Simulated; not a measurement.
**C3H10OSi: single points with varied inputs**

How do the results and run time of C3H10OSi respond when the settings are drawn wide?

The runs use an electronic-structure code, Gaussian basis; the settings change from run to run.

### Step 1. The geometry

An earlier PBE0-D4 in a triple-zeta def2 set relaxation fixed the geometry.

SMILES `CC(C)(O)[SiH3]`, 15 atoms, charge 0, spin multiplicity 1.

Atoms are counted from 1 here; the program's logs count them from 0.

Bond lengths: C1–C2 1.522 Å, C1–H6 1.098 Å, C1–H7 1.093 Å, C1–H8 1.092 Å, C2–C3 1.522 Å, C2–O4 1.428 Å, C2–Si5 1.905 Å, C3–H9 1.098 Å, C3–H10 1.093 Å, C3–H11 1.092 Å, O4–H12 0.964 Å, Si5–H13 1.490 Å, Si5–H14 1.486 Å, Si5–H15 1.486 Å. Angles: C2–C1–H6 110.0°, C2–C1–H7 111.6°, C2–C1–H8 111.1°, H6–C1–H7 107.5°, H6–C1–H8 108.0°, H7–C1–H8 108.5°, C1–C2–C3 110.8°, C1–C2–O4 110.2°, C1–C2–Si5 110.7°, C3–C2–O4 110.2°, C3–C2–Si5 110.7°, O4–C2–Si5 104.0°, C2–C3–H9 110.0°, C2–C3–H10 111.6°, C2–C3–H11 111.1°, H9–C3–H10 107.5°, H9–C3–H11 108.0°, H10–C3–H11 108.5° and more.

### Step 2. r2SCAN/cc-pVTZ

File in.yaml:

```yaml
crystal:
  periodic: [false, false, false]
  atoms:
    - {symbol: C, position_ang: [-1.030783, 0.433533, 0.993289]}
    - {symbol: C, position_ang: [-0.079502, -0.276073, 0.040723]}
    - {symbol: C, position_ang: [1.333413, -0.298060, 0.605558]}
    - {symbol: O, position_ang: [-0.532425, -1.607611, -0.208634]}
    - {symbol: Si, position_ang: [-0.106078, 0.548488, -1.676860]}
    - {symbol: H, position_ang: [-1.027114, -0.067338, 1.969884]}
    - {symbol: H, position_ang: [-0.735631, 1.473177, 1.156939]}
    - {symbol: H, position_ang: [-2.053082, 0.419136, 0.609997]}
    - {symbol: H, position_ang: [1.339655, -0.799120, 1.582045]}
    - {symbol: H, position_ang: [1.724024, 0.712121, 0.752948]}
    - {symbol: H, position_ang: [2.012199, -0.839536, -0.056453]}
    - {symbol: H, position_ang: [-0.541527, -2.083216, 0.629733]}
    - {symbol: H, position_ang: [0.350391, 1.959933, -1.540945]}
    - {symbol: H, position_ang: [0.810811, -0.166352, -2.601866]}
    - {symbol: H, position_ang: [-1.486153, 0.540318, -2.226957]}
basis:
  gaussian: {orbitals: cc-pVTZ}
hamiltonian: {xc: {name: r2SCAN}}
```

Command:

```
$ dft run in.yaml --threads 4 --pin off --events-out ev --progress --plain --max-ram 10444MiB
```

The log of the run:

```text
Functional definition: r2SCAN
  name "r2SCAN"
  cite "Furness, Kaplan, Ning, Perdew & Sun, J. Phys. Chem. Lett. 11, 8208 (2020) doi:10.1021/acs.jpclett.0c02405"
  cite "Furness, Kaplan, Ning, Perdew & Sun, J. Phys. Chem. Lett. 11, 9248 (2020) doi:10.1021/acs.jpclett.0c03077"
  parent r2scan
  parameter k0 = 0.174
  parameter k1 = 0.065
  parameter a1 = 4.9479
  exchange = r2scan_x(k0 = k0, k1 = k1, a1 = a1)
  correlation = r2scan_c
1534 factors; their error is unknown
mean field evaluation 1: about -13185.1466 eV, gradient 7.4e1 eV
mean field evaluation 2: about -13171.5379 eV, gradient 1.1e2 eV
mean field evaluation 4: about -13197.0400 eV, gradient 6.4e0 eV
mean field evaluation 8: about -13197.1263 eV, gradient 2.7e-1 eV
mean field evaluation 16: about -13197.0759 eV, gradient 1.4e-4 eV
mean field -13197.07594089 eV, -484.9835955283 hartree, gradient 6.0e-5 eV, S^2 0.000000; 0 other end points of the search recorded, 0 dependent functions left out
reference -13197.07595460 eV, -484.9835960321 hartree; 25, 25 occupied and 269, 269 virtual orbitals, 1534 factors
Total energy: -13197.07595460 eV, -484.9835960321 hartree
```

It took 3.1 s on 4 threads of Intel Xeon Platinum 8488C, shared host; peak memory 0.69 GiB.

### Step 3. BHLYP/x2c-TZVPPall

This run has atoms shaken by 0.08 Å, relativity set to scalar.

File in.yaml:

```yaml
crystal:
  periodic: [false, false, false]
  atoms:
    - {symbol: C, position_ang: [-0.976229, 0.392360, 1.054230]}
    - {symbol: C, position_ang: [0.028899, -0.163245, 0.143586]}
    - {symbol: C, position_ang: [1.380197, -0.157452, 0.663856]}
    - {symbol: O, position_ang: [-0.575676, -1.765902, -0.077999]}
    - {symbol: Si, position_ang: [-0.009404, 0.704043, -1.633017]}
    - {symbol: H, position_ang: [-1.087476, -0.013856, 2.001667]}
    - {symbol: H, position_ang: [-0.871902, 1.569586, 1.136210]}
    - {symbol: H, position_ang: [-1.883409, 0.397703, 0.655908]}
    - {symbol: H, position_ang: [1.403270, -0.807383, 1.545562]}
    - {symbol: H, position_ang: [1.665531, 0.585807, 0.854671]}
    - {symbol: H, position_ang: [2.010358, -1.012892, -0.136041]}
    - {symbol: H, position_ang: [-0.371586, -2.164358, 0.666341]}
    - {symbol: H, position_ang: [0.332650, 1.866179, -1.440391]}
    - {symbol: H, position_ang: [0.861979, -0.100177, -2.720771]}
    - {symbol: H, position_ang: [-1.447585, 0.671450, -2.324585]}
basis:
  gaussian: {orbitals: x2c-TZVPPall}
hamiltonian: {xc: {name: BHLYP}, pseudopotentials: {relativity: scalar}}
```

Launched as before.

The log of the run:

```text
Functional definition: BHLYP
  name "BHLYP"
  cite "Becke, J. Chem. Phys. 98, 1372 (1993) doi:10.1063/1.464304"
  cite "Becke, Phys. Rev. A 38, 3098 (1988) doi:10.1103/PhysRevA.38.3098"
  cite "Lee, Yang & Parr, Phys. Rev. B 37, 785 (1988) doi:10.1103/PhysRevB.37.785"
  parameter a = 0.5
  exchange = (1 - a)*b88_x + a*exact_x
  correlation = lyp_c
1751 factors; their error is unknown
mean field evaluation 1: about -13202.2979 eV, gradient 6.5e1 eV
mean field evaluation 2: about -13202.9033 eV, gradient 6.4e1 eV
mean field evaluation 4: about -13211.0796 eV, gradient 3.9e0 eV
mean field evaluation 8: about -13211.1092 eV, gradient 4.4e-2 eV
mean field evaluation 16: about -13211.1535 eV, gradient 8.9e-5 eV
mean field -13211.15349437 eV, -485.5009360764 hartree, gradient 2.0e-5 eV, S^2 0.000000; 0 other end points of the search recorded, 0 dependent functions left out
reference -13211.15369988 eV, -485.5009436291 hartree; 25, 25 occupied and 281, 281 virtual orbitals, 1751 factors
Total energy: -13211.15369988 eV, -485.5009436291 hartree
Relativity: scalar
```

It took 3 s on 4 threads of Intel Xeon Platinum 8488C, shared host; peak memory 0.72 GiB.

### Step 4. MP2/def2-TZVPP

Options: multiplicity 3, high accuracy.

File in.yaml:

```yaml
crystal:
  periodic: [false, false, false]
  atoms:
    - {symbol: C, position_ang: [-1.030783, 0.433533, 0.993289]}
    - {symbol: C, position_ang: [-0.079502, -0.276073, 0.040723]}
    - {symbol: C, position_ang: [1.333413, -0.298060, 0.605558]}
    - {symbol: O, position_ang: [-0.532425, -1.607611, -0.208634]}
    - {symbol: Si, position_ang: [-0.106078, 0.548488, -1.676860]}
    - {symbol: H, position_ang: [-1.027114, -0.067338, 1.969884]}
    - {symbol: H, position_ang: [-0.735631, 1.473177, 1.156939]}
    - {symbol: H, position_ang: [-2.053082, 0.419136, 0.609997]}
    - {symbol: H, position_ang: [1.339655, -0.799120, 1.582045]}
    - {symbol: H, position_ang: [1.724024, 0.712121, 0.752948]}
    - {symbol: H, position_ang: [2.012199, -0.839536, -0.056453]}
    - {symbol: H, position_ang: [-0.541527, -2.083216, 0.629733]}
    - {symbol: H, position_ang: [0.350391, 1.959933, -1.540945]}
    - {symbol: H, position_ang: [0.810811, -0.166352, -2.601866]}
    - {symbol: H, position_ang: [-1.486153, 0.540318, -2.226957]}
basis:
  gaussian: {orbitals: def2-TZVPP}
magnetization: {spin_polarized: true, initial_magnetization: 2}
hamiltonian: {xc: {name: HF}}
correlation: {method: mp2}
accuracy: high
output: {forces: true}
```

Launched as before.

The log of the run:

```text
Functional definition: HF
  name "HF"
  cite "Fock, Z. Phys. 61, 126 (1930) doi:10.1007/BF01340294"
  parent pbe
  exchange = exact_x
  correlation = 0
5565 factors; integrals over basis functions are off by at most 3.4e-8 eV
mean field evaluation 1: about -13138.4163 eV, gradient 2.8e1 eV
mean field evaluation 2: about -13138.4259 eV, gradient 2.8e1 eV
mean field evaluation 4: about -13143.0779 eV, gradient 4.4e0 eV
mean field evaluation 8: about -13143.3760 eV, gradient 8.0e-1 eV
mean field evaluation 16: about -13143.5621 eV, gradient 2.5e-3 eV
mean field evaluation 32: about -13142.7673 eV, gradient 6.8e0 eV
mean field evaluation 64: about -13143.5627 eV, gradient 4.8e-1 eV
mean field evaluation 96: about -13143.5695 eV, gradient 4.2e-1 eV
mean field -13144.72019222 eV, -483.0595572528 hartree, gradient 1.6e-8 eV, S^2 2.010863; 14 other end points of the search recorded, 0 dependent functions left out
9 core orbitals not correlated: weight in the atoms' cores, before any rotation towards them, 1.000 or more for the frozen orbitals, at most 0.000 for the correlated occupied ones
reference -13144.72019222 eV, -483.0595572528 hartree; 17, 15 occupied and 280, 282 virtual orbitals, 5565 factors
second order -23.27899100 eV of doubles, -0.00000000 eV of singles
the calculation of the forces begins
Total energy: -13167.99918322 eV, -483.9150443928 hartree
Atom 0 at    -1.030783     0.433533     0.993289 Å, force    -0.800185    -0.482194     0.989186 eV/Å
Atom 1 at    -0.079502    -0.276073     0.040723 Å, force     0.294790     1.575039    -1.185255 eV/Å
Atom 2 at     1.333413    -0.298060     0.605558 Å, force     0.647398    -0.929791     0.752521 eV/Å
Atom 3 at    -0.532425    -1.607611    -0.208634 Å, force     0.041359     2.800384    -5.002919 eV/Å
Atom 4 at    -0.106078     0.548488    -1.676860 Å, force     0.011255     0.289888    -0.477304 eV/Å
Atom 5 at    -1.027114    -0.067338     1.969884 Å, force    -0.071140     0.114073    -0.302392 eV/Å
Atom 6 at    -0.735631     1.473177     1.156939 Å, force     0.278122    -0.010258    -0.369273 eV/Å
Atom 7 at    -2.053082     0.419136     0.609997 Å, force     0.103069     0.023983     0.082823 eV/Å
Atom 8 at     1.339655    -0.799120     1.582045 Å, force     0.030429     0.082388    -0.319298 eV/Å
Atom 9 at     1.724024     0.712121     0.752948 Å, force    -0.330754     0.178567    -0.269506 eV/Å
Atom 10 at     2.012199    -0.839536    -0.056453 Å, force    -0.042997     0.069394     0.107105 eV/Å
Atom 11 at    -0.541527    -2.083216     0.629733 Å, force    -0.182454    -3.559530     5.578143 eV/Å
Atom 12 at     0.350391     1.959933    -1.540945 Å, force    -0.034266    -0.162657     0.095315 eV/Å
Atom 13 at     0.810811    -0.166352    -2.601866 Å, force    -0.115309     0.049100     0.183752 eV/Å
Atom 14 at    -1.486153     0.540318    -2.226957 Å, force     0.170684    -0.038386     0.137101 eV/Å
Dipole moment:     0.182541     0.712508    -0.229080 e Å
```

It took 2.1 min on 4 threads of Intel Xeon Platinum 8488C, shared host; peak memory 3.6 GiB.

Largest force 6.620 eV/Å, dipole 3.70 D, ⟨S²⟩ 2.011.

### Step 5. revPBE0/STO-3G

in.yaml: that of step 4 with these lines changed.

```diff
@@ -19,7 +19,3 @@
 basis:
-  gaussian: {orbitals: def2-TZVPP}
-magnetization: {spin_polarized: true, initial_magnetization: 2}
-hamiltonian: {xc: {name: HF}}
-correlation: {method: mp2}
-accuracy: high
-output: {forces: true}
+  gaussian: {orbitals: STO-3G}
+hamiltonian: {xc: {name: revPBE0}}
```

The command is unchanged.

The log of the run:

```text
Functional definition: revPBE0
  name "revPBE0"
  cite "Zhang & Yang, Phys. Rev. Lett. 80, 890 (1998) doi:10.1103/PhysRevLett.80.890"
  cite "Adamo & Barone, J. Chem. Phys. 110, 6158 (1999) doi:10.1063/1.478522"
  cite "Perdew, Burke & Ernzerhof, Phys. Rev. Lett. 77, 3865 (1996) doi:10.1103/PhysRevLett.77.3865"
  parameter a = 0.25
  parameter kappa = 1.245
  parameter beta = 0.06672455060314922
  exchange = (1 - a)*pbe_x(kappa = kappa, mu = beta*pi^2/3) + a*exact_x
  correlation = pbe_c(beta = beta)
527 factors; integrals over basis functions are off by at most 3.3e-5 eV
mean field evaluation 1: about -13036.6242 eV, gradient 1.9e1 eV
mean field evaluation 2: about -13037.1089 eV, gradient 1.5e1 eV
mean field evaluation 4: about -13037.7932 eV, gradient 4.7e-1 eV
mean field evaluation 8: about -13037.7606 eV, gradient 2.0e-2 eV
mean field -13037.76059271 eV, -479.1288644704 hartree, gradient 7.9e-6 eV, S^2 0.000000; 0 other end points of the search recorded, 0 dependent functions left out
reference -13037.76061618 eV, -479.1288653332 hartree; 25, 25 occupied and 14, 14 virtual orbitals, 527 factors
Total energy: -13037.76061618 eV, -479.1288653332 hartree
```

It took 0.4 s on 4 threads of Intel Xeon Platinum 8488C, shared host; peak memory 0.69 GiB.

### Step 6. r2SCAN0/def2-mTZVPP

This run has multiplicity 3, atoms shaken by 0.15 Å, D4 dispersion.

File in.yaml:

```yaml
crystal:
  periodic: [false, false, false]
  atoms:
    - {symbol: C, position_ang: [-1.158951, 0.230921, 1.155161]}
    - {symbol: C, position_ang: [0.046666, -0.117978, -0.134937]}
    - {symbol: C, position_ang: [1.579203, -0.127029, 0.787808]}
    - {symbol: O, position_ang: [-0.543609, -1.564011, -0.095952]}
    - {symbol: Si, position_ang: [-0.147961, 0.751793, -1.598114]}
    - {symbol: H, position_ang: [-0.846459, -0.038582, 1.955735]}
    - {symbol: H, position_ang: [-0.905152, 1.375199, 1.384751]}
    - {symbol: H, position_ang: [-1.944460, 0.276951, 0.640983]}
    - {symbol: H, position_ang: [1.048986, -0.821158, 1.411027]}
    - {symbol: H, position_ang: [1.618872, 0.635043, 0.973768]}
    - {symbol: H, position_ang: [1.999834, -0.973690, -0.220993]}
    - {symbol: H, position_ang: [-0.526136, -2.043049, 0.390644]}
    - {symbol: H, position_ang: [0.500821, 2.008144, -1.322190]}
    - {symbol: H, position_ang: [0.747743, -0.114220, -2.602700]}
    - {symbol: H, position_ang: [-1.622237, 0.926525, -2.112648]}
basis:
  gaussian: {orbitals: def2-mTZVPP}
magnetization: {spin_polarized: true, initial_magnetization: 2}
hamiltonian: {xc: {name: r2SCAN0}, dispersion: d4}
output: {forces: true}
```

Launched as before.

The log of the run:

```text
Functional definition: r2SCAN0
  name "r2SCAN0"
  cite "Bursch, Neugebauer, Ehlert & Grimme, J. Chem. Phys. 156, 134105 (2022) doi:10.1063/5.0086040"
  cite "Furness, Kaplan, Ning, Perdew & Sun, J. Phys. Chem. Lett. 11, 8208 (2020) doi:10.1021/acs.jpclett.0c02405"
  cite "Furness, Kaplan, Ning, Perdew & Sun, J. Phys. Chem. Lett. 11, 9248 (2020) doi:10.1021/acs.jpclett.0c03077"
  parent r2scan
  parameter a = 0.25
  parameter k0 = 0.174
  parameter k1 = 0.065
  parameter a1 = 4.9479
  exchange = (1 - a)*r2scan_x(k0 = k0, k1 = k1, a1 = a1) + a*exact_x
  correlation = r2scan_c
1465 factors; integrals over basis functions are off by at most 1.2e-3 eV
mean field evaluation 1: about -13160.8334 eV, gradient 5.7e1 eV
mean field evaluation 2: about -13062.7545 eV, gradient 1.3e2 eV
mean field evaluation 4: about -13174.0516 eV, gradient 2.4e1 eV
mean field evaluation 8: about -13176.4104 eV, gradient 5.4e-1 eV
mean field evaluation 16: about -13176.4214 eV, gradient 4.4e-2 eV
mean field evaluation 32: about -13176.4215 eV, gradient 4.5e-5 eV
mean field -13176.42151631 eV, -484.2245594251 hartree, gradient 4.5e-5 eV, S^2 2.016300; 4 other end points of the search recorded, 0 dependent functions left out
the calculation of the forces begins
reference -13176.42152792 eV, -484.2245598519 hartree; 26, 24 occupied and 132, 134 virtual orbitals, 1465 factors
Total energy: -13176.52020378 eV, -484.2281861226 hartree
Atom 0 at    -1.158951     0.230921     1.155161 Å, force     2.215163     7.715065    -2.949503 eV/Å
Atom 1 at     0.046666    -0.117978    -0.134937 Å, force     4.311804    -1.707874     1.526704 eV/Å
Atom 2 at     1.579203    -0.127029     0.787808 Å, force    -6.279417   -29.950718   -12.110770 eV/Å
Atom 3 at    -0.543609    -1.564011    -0.095952 Å, force    -2.398386    29.751025   -31.387588 eV/Å
Atom 4 at    -0.147961     0.751793    -1.598114 Å, force    -0.219753    -0.292061    -3.167089 eV/Å
Atom 5 at    -0.846459    -0.038582     1.955735 Å, force     2.256594    -5.238160     9.847232 eV/Å
Atom 6 at    -0.905152     1.375199     1.384751 Å, force     0.102617    -1.839168    -1.429739 eV/Å
Atom 7 at    -1.944460     0.276951     0.640983 Å, force    -6.815261    -0.942675    -3.155166 eV/Å
Atom 8 at     1.048986    -0.821158     1.411027 Å, force     1.288157    -0.015211     1.314679 eV/Å
Atom 9 at     1.618872     0.635043     0.973768 Å, force     3.264412    26.259790     6.386521 eV/Å
Atom 10 at     1.999834    -0.973690    -0.220993 Å, force    -0.204594     3.649251     3.585646 eV/Å
Atom 11 at    -0.526136    -2.043049     0.390644 Å, force     1.689872   -29.371221    31.352273 eV/Å
Atom 12 at     0.500821     2.008144    -1.322190 Å, force     0.382830     1.043731    -0.432737 eV/Å
Atom 13 at     0.747743    -0.114220    -2.602700 Å, force    -0.892655     1.122032     0.174240 eV/Å
Atom 14 at    -1.622237     0.926525    -2.112648 Å, force     1.298616    -0.183805     0.445296 eV/Å
Dipole moment:     0.002037    -0.053988     0.478618 e Å
```

It took 8 s on 4 threads of Intel Xeon Platinum 8488C, shared host; peak memory 0.69 GiB.

Largest force 43.313 eV/Å, dipole 2.31 D, ⟨S²⟩ 2.016.

### Step 7. B97M-V/def2-mTZVPP

Options: unrestricted orbitals, atoms shaken by 0.15 Å.

File in.yaml:

```yaml
crystal:
  periodic: [false, false, false]
  atoms:
    - {symbol: C, position_ang: [-0.920093, 0.250530, 1.026176]}
    - {symbol: C, position_ang: [0.015932, -0.167014, 0.308856]}
    - {symbol: C, position_ang: [1.640737, -0.197147, 0.533722]}
    - {symbol: O, position_ang: [-0.339781, -1.547828, -0.146280]}
    - {symbol: Si, position_ang: [-0.058164, 0.670431, -1.711513]}
    - {symbol: H, position_ang: [-1.107415, -0.001245, 2.128179]}
    - {symbol: H, position_ang: [-1.261016, 1.539537, 1.111238]}
    - {symbol: H, position_ang: [-2.036656, 0.316151, 0.798866]}
    - {symbol: H, position_ang: [1.051245, -0.693166, 1.655581]}
    - {symbol: H, position_ang: [1.703277, 0.601360, 0.802714]}
    - {symbol: H, position_ang: [1.655187, -0.982936, -0.145743]}
    - {symbol: H, position_ang: [-0.343202, -2.042199, 0.717365]}
    - {symbol: H, position_ang: [0.402440, 1.960607, -1.782642]}
    - {symbol: H, position_ang: [0.743904, -0.179907, -2.626266]}
    - {symbol: H, position_ang: [-1.397863, 0.442662, -2.318303]}
basis:
  gaussian: {orbitals: def2-mTZVPP}
magnetization: {spin_polarized: true, initial_magnetization: 0}
hamiltonian: {xc: {name: B97M-V}}
output: {forces: true}
```

Launched as before.

The log of the run:

```text
Functional definition: B97M-V
  name "B97M-V"
  cite "Mardirossian & Head-Gordon, J. Chem. Phys. 142, 074111 (2015) doi:10.1063/1.4907719"
  cite "Becke, J. Chem. Phys. 107, 8554 (1997) doi:10.1063/1.475007"
  cite "Vydrov & Van Voorhis, J. Chem. Phys. 133, 244103 (2010) doi:10.1063/1.3521275"
  # Of w^i u^j: cxij and so on, Table III.
  parameter cx00 = 1.000
  parameter cx01 = 1.308
  parameter cx02 = 1.901
  parameter cx10 = 0.416
  parameter cx11 = 3.070
  parameter css00 = 1.000
  parameter css02 = -1.855
  parameter css10 = -5.668
  parameter css32 = -20.497
  parameter css42 = -20.364
  parameter cos00 = 1.000
  parameter cos01 = 1.573
  parameter cos03 = -6.298
  parameter cos10 = 2.535
  parameter cos32 = -6.427
  parameter b = 6.0
  parameter c = 0.01
  gx(w, u) = cx00 + cx01*u + cx02*u^2 + (cx10 + cx11*u)*w
  gss(w, u) = css00 + css02*u^2 + css10*w + (css32*w^3 + css42*w^4)*u^2
  gos(w, u) = cos00 + cos01*u + cos03*u^3 + cos10*w + cos32*w^3*u^2
  exchange = spin_sum(e_x_unif_s*gx(b97_w, b97_u_x))
  correlation = spin_sum(e_c_pw_mod_same_spin*gss(b97_w, b97_u_same))
      + integral(e_c_pw_mod_opposite_spin*gos(b97_w_opposite, b97_u_opposite)) + vv10(b, c)
1527 factors; their error is unknown
mean field evaluation 1: about -13174.9862 eV, gradient 5.5e1 eV
mean field evaluation 2: about -13141.4112 eV, gradient 9.6e1 eV
mean field evaluation 4: about -13189.0499 eV, gradient 9.8e0 eV
mean field evaluation 8: about -13189.5137 eV, gradient 3.3e-1 eV
mean field evaluation 16: about -13189.4832 eV, gradient 1.6e-3 eV
mean field -13189.48324954 eV, -484.7045692678 hartree, gradient 7.7e-5 eV, S^2 0.000000; 0 other end points of the search recorded, 0 dependent functions left out
the calculation of the forces begins
reference -13189.48331244 eV, -484.7045715794 hartree; 25, 25 occupied and 133, 133 virtual orbitals, 1527 factors
Total energy: -13189.48331244 eV, -484.7045715794 hartree
Atom 0 at    -0.920093     0.250530     1.026176 Å, force   -12.985937     9.350145     9.885126 eV/Å
Atom 1 at     0.015932    -0.167014     0.308856 Å, force     7.798319    -3.484891   -12.583569 eV/Å
Atom 2 at     1.640737    -0.197147     0.533722 Å, force    -9.644389   -17.036225     1.085145 eV/Å
Atom 3 at    -0.339781    -1.547828    -0.146280 Å, force     0.541100    -0.241651     1.821347 eV/Å
Atom 4 at    -0.058164     0.670431    -1.711513 Å, force    -1.187449    -3.454489     1.352261 eV/Å
Atom 5 at    -1.107415    -0.001245     2.128179 Å, force     1.296925    -0.188046    -0.917029 eV/Å
Atom 6 at    -1.261016     1.539537     1.111238 Å, force     2.442038    -2.577174     0.006417 eV/Å
Atom 7 at    -2.036656     0.316151     0.798866 Å, force     1.318368    -1.793381    -1.202292 eV/Å
Atom 8 at     1.051245    -0.693166     1.655581 Å, force     3.545825     0.417004    -2.036162 eV/Å
Atom 9 at     1.703277     0.601360     0.802714 Å, force     3.767259    16.612749     4.378413 eV/Å
Atom 10 at     1.655187    -0.982936    -0.145743 Å, force     2.275476    -0.596504    -1.071575 eV/Å
Atom 11 at    -0.343202    -2.042199     0.717365 Å, force    -0.076582     0.165890    -1.209656 eV/Å
Atom 12 at     0.402440     1.960607    -1.782642 Å, force     0.691108     2.392644    -0.034122 eV/Å
Atom 13 at     0.743904    -0.179907    -2.626266 Å, force     0.393819    -0.004343     0.285467 eV/Å
Atom 14 at    -1.397863     0.442662    -2.318303 Å, force    -0.175881     0.438270     0.240230 eV/Å
Dipole moment:    -0.075641     0.185925     0.374355 e Å
```

Wall time 6.5 s (4 threads of Intel Xeon Platinum 8488C, shared host); peak memory 0.69 GiB.

Largest force 19.607 eV/Å, dipole 2.04 D, ⟨S²⟩ 0.000.

[end of part 1 of 2]
